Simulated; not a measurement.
Run this with the Python package of the program (0.2.0) and show what comes out.

`thpb.yaml`
```yaml
crystal:
  lattice:
    - [-2.2725, 2.2725, 5.644]
    - [2.2725, -2.2725, 5.644]
    - [2.2725, 2.2725, -5.644]
  atoms:
    - { symbol: Th, position: [0.0, 0.0, 0.0] }
    - { symbol: Th, position: [0.75, 0.25, 0.5] }
    - { symbol: Pb, position: [0.5, 0.5, 0.0] }
    - { symbol: Pb, position: [0.25, 0.75, 0.5] }
kpoints:
  mp_grid: { grid: [7, 7, 7] }
hamiltonian:
  xc: lda
scf:
  occupations: { method: cold, width: 0.15 }
basis:
  ecutwfc: "510 eV"
output:
  stress: true
  eigenvalues: true
```

`convert.py`:
```python
import dft as az

job = az.Calculation.from_yaml("thpb.yaml")
print(job.to_python())
```

```console
$ python convert.py
(
    az.Lattice.of(((-2.2725, 2.2725, 5.644), (2.2725, -2.2725, 5.644), (2.2725, 2.2725, -5.644)))
    .atom("Th", (0.0, 0.0, 0.0))
    .atom("Th", (0.75, 0.25, 0.5))
    .atom("Pb", (0.5, 0.5, 0.0))
    .atom("Pb", (0.25, 0.75, 0.5))
    .calculation()
    .basis(cutoff=510.0)
    .kpoints(7, 7, 7)
    .functional("lda")
    .occupations(method="cold", width=0.15)
    .stress()
    .band_table(publish=True)
)
```

The input is only written out: it wasn't run, and its settings aren't tested.

The run behind this (4 atoms in its input) took 0.5 s of wall time on one thread of Arm Neoverse V1. The host was shared, and the program was a development build.
